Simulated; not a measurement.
# The germanium atom (triplet): from Hartree-Fock to the top rungs, def2-SVPD, part 2 of 2

Gaussian basis; def2-SVPD, core rule «outside noble gas», up to 14 orbitals frozen. The steps go on from the part before.

**11. CASSCF and NEVPT4(SD), 4 electrons in 4 orbitals**

in.yaml

```yaml
crystal:
  periodic: [false, false, false]
  atoms:
    - {symbol: Ge, position_ang: [0.000000, 0.000000, 0.000000]}
basis:
  gaussian: {orbitals: def2-SVPD}
magnetization: {spin_polarized: false, initial_magnetization: 2}
correlation: {method: fic_nevpt4_sd, electrons: outside_noble_gas, active_space: {window: {electrons: 4, orbitals: 4}, shells: [{species: Ge, l: s, shell: 4}, {species: Ge, l: p, shell: 4}]}}
```

The run is started by

```bash
dft run in.yaml --threads 1 --pin off --events-out ev --progress --plain --max-ram 2393MiB
```

Standard output:

```text
Functional definition: HF
  name "HF"
  cite "Fock, Z. Phys. 61, 126 (1930) doi:10.1007/BF01340294"
  parent pbe
  exchange = exact_x
  correlation = 0
344 factors; integrals over basis functions are off by at most 4.2e-8 eV
mean field evaluation 1: about -56464.9496 eV, gradient 3.3e0 eV
mean field evaluation 2: about -56464.9496 eV, gradient 3.3e0 eV
mean field evaluation 4: about -56465.1156 eV, gradient 6.5e-1 eV
mean field evaluation 8: about -56465.1165 eV, gradient 2.7e-3 eV
mean field evaluation 16: about -56465.1164 eV, gradient 1.4e-1 eV
mean field evaluation 32: about -56465.1164 eV, gradient 1.0e-1 eV
mean field -56465.11650898 eV, -2075.0547582744 hartree, gradient 2.9e-6 eV, S^2 2.000000; 3 other end points of the search recorded, 0 dependent functions left out
reference -56465.11650898 eV, -2075.0547582744 hartree; 17, 15 occupied and 21, 23 virtual orbitals, 344 factors
state -56465.44626355 eV, -2075.0668765314 hartree
state -56465.44626355 eV, -2075.0668765314 hartree; corrected -56466.83377760 eV, -2075.1178667321 hartree
Total energy: -56466.83377760 eV, -2075.1178667321 hartree
Checks for a lower state left out: starts, orbital_swaps
```

Wall time 0.48 s (1 thread of Arm Neoverse V2, shared host).

From the report: 4 determinants; active occupations 1.97, 1.00, 1.00, 0.03.

**12. CASSCF and NEVPT2, 4 electrons in 4 orbitals**

in.yaml

```yaml
crystal:
  periodic: [false, false, false]
  atoms:
    - {symbol: Ge, position_ang: [0.000000, 0.000000, 0.000000]}
basis:
  gaussian: {orbitals: def2-SVPD}
magnetization: {spin_polarized: false, initial_magnetization: 2}
correlation: {method: sc_nevpt2, electrons: outside_noble_gas, active_space: {window: {electrons: 4, orbitals: 4}, shells: [{species: Ge, l: s, shell: 4}, {species: Ge, l: p, shell: 4}]}}
```

Same command.

Standard output:

```text
Functional definition: HF
  name "HF"
  cite "Fock, Z. Phys. 61, 126 (1930) doi:10.1007/BF01340294"
  parent pbe
  exchange = exact_x
  correlation = 0
344 factors; integrals over basis functions are off by at most 4.2e-8 eV
mean field evaluation 1: about -56464.9496 eV, gradient 3.3e0 eV
mean field evaluation 2: about -56464.9496 eV, gradient 3.3e0 eV
mean field evaluation 4: about -56465.1156 eV, gradient 6.5e-1 eV
mean field evaluation 8: about -56465.1165 eV, gradient 2.7e-3 eV
mean field evaluation 16: about -56465.1164 eV, gradient 1.4e-1 eV
mean field evaluation 32: about -56465.1164 eV, gradient 1.0e-1 eV
mean field -56465.11650898 eV, -2075.0547582744 hartree, gradient 2.9e-6 eV, S^2 2.000000; 3 other end points of the search recorded, 0 dependent functions left out
reference -56465.11650898 eV, -2075.0547582744 hartree; 17, 15 occupied and 21, 23 virtual orbitals, 344 factors
state -56465.44626355 eV, -2075.0668765314 hartree
state -56465.44626355 eV, -2075.0668765314 hartree; corrected -56466.49945171 eV, -2075.1055804823 hartree
Total energy: -56466.49945171 eV, -2075.1055804823 hartree
Checks for a lower state left out: starts, orbital_swaps
```

It took 0.36 s on 1 thread of Arm Neoverse V2, shared host.

From the report: 4 determinants; active occupations 1.97, 1.00, 1.00, 0.03.

**13. How many determinants matter**

Natural occupations of the CASSCF valence state about the gap (report; correlated orbitals 1 to 4): 1.966, 1.000, 1.000, 0.034. The count of effectively unpaired electrons, Σ n²(2 − n)², is 2.01; a single determinant of this spin has 2.

**14. All levels against the top one**

The yardstick is UCCSDT(Q), where the cluster series has nearly closed. Rows without a time come out of other runs: HF, MP2 and CCSD of CCSD(T), CCSDT of CCSDT(Q), CASSCF and MRCISD of the multireference runs.

Differences are taken before rounding.

| method | energy from the lowest RHF (meV) | from UCCSDT(Q) (meV) | time |
| --- | --- | --- | --- |
| RHF | 0.0 | +1735.7 |  |
| UHF | -102.3 | +1633.4 |  |
| RMP2 | -1238.2 | +497.5 |  |
| UMP2 | -1252.0 | +483.7 |  |
| CISD | -1677.8 | +57.9 | 0.45 s |
| RCCSD | -1685.2 | +50.6 |  |
| UCCSD | -1698.1 | +37.6 |  |
| RCCSD(T) | -1714.9 | +20.8 | 0.6 s |
| UCCSD(T) | -1725.5 | +10.2 | 0.54 s |
| BCCD(T) | -1715.0 | +20.7 | 0.66 s |
| RCCSDT | -1724.7 | +11.0 |  |
| UCCSDT | -1734.9 | +0.8 |  |
| RCCSDT(Q) | -1725.5 | +10.2 | 1.4 s |
| UCCSDT(Q) | -1735.7 | 0 | 1.4 s |
| CASSCF valence | -329.8 | +1405.9 |  |
| NEVPT2 valence | -1382.9 | +352.8 | 0.36 s |
| NEVPT4(SD) valence | -1717.3 | +18.4 | 0.48 s |
| MRCISD valence | -1693.1 | +42.6 |  |
| MRCISD+Q valence | -1758.1 | -22.4 | 0.51 s |
| MRCISD+Q(relaxed) valence | -1759.6 | -23.9 | 0.54 s |

Among the levels timed on like hardware and quicker than the yardstick, those that no quicker one beats, quickest first: NEVPT2 valence (0.36 s, +352.8 meV); CISD (0.45 s, +57.9 meV); NEVPT4(SD) valence (0.48 s, +18.4 meV); UCCSD(T) (0.54 s, +10.2 meV). Runs this short are mostly start-up, so their order is noise.

**15. Summary of results**

What follows sums up all 2 parts.

```
                         quantity                                                                                                                                           value
   UCCSDT(Q) below the RHF energy                                                                                                                                      -1.7357 eV
              RMP2 from UCCSDT(Q)                                                                                                                                      +497.5 meV
              UMP2 from UCCSDT(Q)                                                                                                                                      +483.7 meV
             RCCSD from UCCSDT(Q)                                                                                                                                       +50.6 meV
          RCCSD(T) from UCCSDT(Q)                                                                                                                                       +20.8 meV
          UCCSD(T) from UCCSDT(Q)                                                                                                                                       +10.2 meV
         RCCSDT(Q) from UCCSDT(Q)                                                                                                                                       +10.2 meV
    NEVPT2 valence from UCCSDT(Q)                                                                                                                                      +352.8 meV
NEVPT4(SD) valence from UCCSDT(Q)                                                                                                                                       +18.4 meV
  MRCISD+Q valence from UCCSDT(Q)                                                                                                                                       -22.4 meV
levels within 1 kcal/mol (43 meV)  UCCSD, RCCSD(T), UCCSD(T), BCCD(T), RCCSDT, UCCSDT, RCCSDT(Q), NEVPT4(SD) valence, MRCISD valence, MRCISD+Q valence, MRCISD+Q(relaxed) valence
                    T1 diagnostic                                                                                                                                           0.021
   effectively unpaired electrons                                                                                                                                            2.01
```

RCCSD(T) lands +20.8 meV from the yardstick (1.2 % of the correlation energy). One determinant dominates. Of the multireference levels listed NEVPT4(SD) valence comes nearest in total energy (+18.4 meV), which doesn't show that its space is the better one. These misses are within one basis, not against nature; the frozen cores of restricted and unrestricted runs differ, which can shift their rows.
